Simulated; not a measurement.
**Ionisation of Ga²⁹⁺: one atom, several choices of relativity**

The task here is to estimate one member of a computed series from the others.

The numbers are computed with a radial shooting solver on a logarithmic mesh, Libxc functionals (Kohn-Sham, BLYP, spin-unpolarised, spherical densities), except any that are marked as measured or tabulated.

2 further runs of the same task are left out: 2 set aside as unsound or not needed.

## The system

```
element       : gallium (Z = 31)
charge        : +29
electrons     : 2
configuration : [He]
ion           : Ga³⁰⁺, 1s1
choices       : non-relativistic; scalar-relativistic; Dirac, 2j+1 shares; scalar-relativistic, finite nucleus; Dirac, 2j+1 shares, finite nucleus; Dirac, c × 0.85; Dirac, c × 1.5; Dirac, c × 3
```

The outer shells:

Ga²⁹⁺
```
1s [↑↓]
```

Ga³⁰⁺
```
1s [↑ ]
```

The first run:

Input:

```text
Z 31
configuration [He] 2s0 2p0
relativity non-relativistic
functional b88,lyp
spin unpolarised
nucleus point
```

Steps of the session up to this table: non-relativistic: Ga²⁹⁺.

One of the session's tables, all rows but one given; the rest of the session is left out.

The radial density on a logarithmic grid:

| r (bohr) | 4πr²ρ (e/bohr) |
| --- | --- |
| 0.00197 | 0.8002 |
| 0.00262 | 1.367 |
| 0.00350 | 2.303 |
| 0.00467 | 3.810 |
| 0.00623 | 6.154 |
| 0.00830 | 9.624 |
| 0.0111 | 14.42 |
| 0.0148 | 20.41 |
| 0.0197 | 26.77 |
| 0.0263 | 31.74 |
| 0.0348 | 32.95 |
| 0.0464 | 28.75 |
| 0.0618 | 19.82 |
| 0.0825 | 9.994 |
| 0.110 | 3.322 |
| 0.147 | ? |
| 0.196 | 0.05801 |

Q: Estimate the row for r (bohr) = 0.147 from the others.

Worked estimate for «4πr²ρ (e/bohr)». A straight line through the neighbours (0.110, 3.322) and (0.196, 0.05801) gives 3.322 + (0.05801 − 3.322) × (0.147 − 0.110) / (0.196 − 0.110) = 1.9177; a parabola fitted to 3 rows on both sides gives -1.3515, of a sign that no row has.

**Answer.** 4πr²ρ (e/bohr): 0.6342. In «4πr²ρ (e/bohr)» the line misses by +1.2835 and the parabola by -1.9857. The values bend between the rows more than so simple an estimate can follow.

Limits of these values: Runs with a scaled speed of light are not ranked. Spin polarisation and multiplet splitting of open shells are left out at every level.

Time and hardware: 16 timed runs behind this took 0.02 to 0.05 s of wall time each (median 0.03 s), on one thread (processor not recorded).
